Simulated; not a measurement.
# ZrNi5: a trial structure relaxed, part 2 of 2

Aim: relax ZrNi5 from this start, structure reported for this formula (F-43m, No. 216), and see where it ends.

DFT PBE, scalar-relativistic, plane waves, PAW. The steps go on from the part before.

### Step 4. Changing settings: ecutrho_ratio 4, dispersion d4

The COD entry's cell or inner coordinates are ideal or old and differ from later refinements, so a difference from it is no clean test against experiment.

File input.yaml:

```yaml
crystal:
  lattice:
    - [0.0, 3.3530117288, 3.3530117288]
    - [3.3530117288, 0.0, 3.3530117288]
    - [3.3530117288, 3.3530117288, 0.0]
  atoms:
    - { symbol: Zr, position: [0.0, 0.0, 0.0] }
    - { symbol: Ni, position: [0.75, 0.75, 0.75], spin: 0.3 }
    - { symbol: Ni, position: [0.3760309372, 0.8719071885, 0.3760309372], spin: 0.18 }
    - { symbol: Ni, position: [0.3760309372, 0.3760309372, 0.8719071885], spin: 0.18 }
    - { symbol: Ni, position: [0.3760309372, 0.3760309372, 0.3760309372], spin: 0.18 }
    - { symbol: Ni, position: [0.8719071885, 0.3760309372, 0.3760309372], spin: 0.18 }
basis:
  ecutwfc: 420
  ecutrho_ratio: 4
kpoints:
  mp_grid: { grid: [10, 10, 10] }
hamiltonian:
  xc: pbe
  dispersion: d4
scf:
  occupations: { method: gaussian, width: 0.1 }
output:
  forces: true
  eigenvalues: true
  stress: true
magnetization:
  spin_polarized: true
```

The run is started by

```
$ dft run input.yaml --threads 1 --pin off --max-ram 2560MiB --backend cpu --events-out ev --progress --plain --runs-dir out
```

The log of the run, cut to the lines that bear on the results:

```text
Warning: RAYON_NUM_THREADS=1 ignored (pool sized by the plan → 1); use --threads N
[...]
Pseudopotentials: kind: paw
Pseudopotential: Zr, paw, valence charge 12, recommended cutoff 420 eV (normal), Zr.paw
Pseudopotential: Ni, paw, valence charge 18, recommended cutoff 420 eV (normal), Ni.paw
Functional definition: PBE
[...]
Crystal: 6 atoms, lattice volume = 75.394 Å³
Basis set: ecut = 420 eV, 1459 PW (Γ), exchange–correlation on 64×64×64 points (8 copies of the dense FFT grid, shifted against one another)
Bands: 62, of which v1, the nominal top of the filled ones, is band 51 counted from 1 (50 counted from 0)
Symmetry: 24 space group operations
Space group: F-43m (ITA 216), of the structure as read, at distance tolerance 4.2e-5 Å
Magnetic group: BNS 216.74 (UNI 1576), of the structure as read, at distance tolerance 4.2e-5 Å
k-points: 47 of 1000 (time reversal used)
[...]
Starting moments: Σ|m| = 1.02 μB on 5 of 6 sites
[...]
WARN: dispersion: an atom stands within reach of a switch of its C6 between two reference coordination numbers of its element: through that C6 alone, e_disp changes by 0.025 eV or more while the distances to its neighbours run over a stretch of 0.05 Å that contains this geometry (sites [...]
Spin contamination: 0.0173 ħ² per cell (⟨S²⟩ above its minimum at these occupations)
Per-site moments (μB) at R_I (Å): [(-0.022049627402191928, 1.147690474573104), (0.3030386938540067, 1.145970781395632), (0.0999852766676935, 0.9699455004363733), (0.09998527666769294, 0.9699455004363733), (0.09998527666769305, 0.9699455004363733), (0.09998527666769305, 0.9699455004363733)]
Free energy (F): -33386.786836 eV
[...]
E sigma→0 (E₀):  -33386.769607 eV
Entropy (-TS):   -0.034460 eV (-5.743 meV/atom)
Fermi energy:    17.245436 eV
[...]
--- Forces (eV/Å), atoms counted from 1 ---
  atom   1  Zr     0.00000000     0.00000000     0.00000000
  atom   2  Ni     0.00000000    -0.00000000    -0.00000000
  atom   3  Ni     0.01103666    -0.01103666     0.01103666
  atom   4  Ni     0.01103666     0.01103666    -0.01103666
  atom   5  Ni    -0.01103666    -0.01103666    -0.01103666
  atom   6  Ni    -0.01103666     0.01103666     0.01103666
[...]
--- Stress (GPa, compression-positive) ---
       -3.870042       0.000000       0.000000
       -0.000000      -3.870042      -0.000000
        0.000000      -0.000000      -3.870042
  P = ⅓ Tr σ = -3.8700 GPa (-38.700 kbar)
--- Band table (eV; the first three rows and the last of 94) ---
[...]
```

Wall time 42 s (1 thread of Intel Xeon 6975P-C (Granite Rapids), shared host); peak memory 0.64 GiB.

```csv
run,ending,energy change,pressure (GPa),gap (eV),abs. moment (μB),force (eV/Å),cycles,time
step 3,converged,0,0.0,0.00,0.79,0.00,-,2.8 min
variant,converged,-390.6 meV/atom (offset of the dispersion model),-3.9,0.00,0.79,0.02,18,42 s
```

Changing the dispersion term moves the energy by -390.6 meV/atom, and the pressure goes from 0.0 to -3.9 GPa. The dispersion term adds attraction between atoms and pulls the pressure down.

### Step 5. Results

What follows sums up all 2 parts. Changes of volume or cell count from the first structure of part 1.

Formation energies count from the elements, computed with the same settings in runs not shown here.

```
                          quantity                                                                      value
               cell (conventional)  a = 6.706 Å, b = 6.706 Å, c = 6.706 Å, α = 90.00°, β = 90.00°, γ = 90.00°
                       space group                                                            F-43m (No. 216)
                            volume                                                              12.57 Å³/atom
                   gap on the mesh                                                               none (metal)
formation energy from the elements                                                             -0.331 eV/atom
                    largest moment                                                                    0.30 μB
```

What this shows: The space group stayed F-43m, and from the first guess the volume went from 12.54 to 12.57 Å³/atom. With -0.33 eV/atom it lies under the elements, which doesn't yet make it stable against other compounds of them.
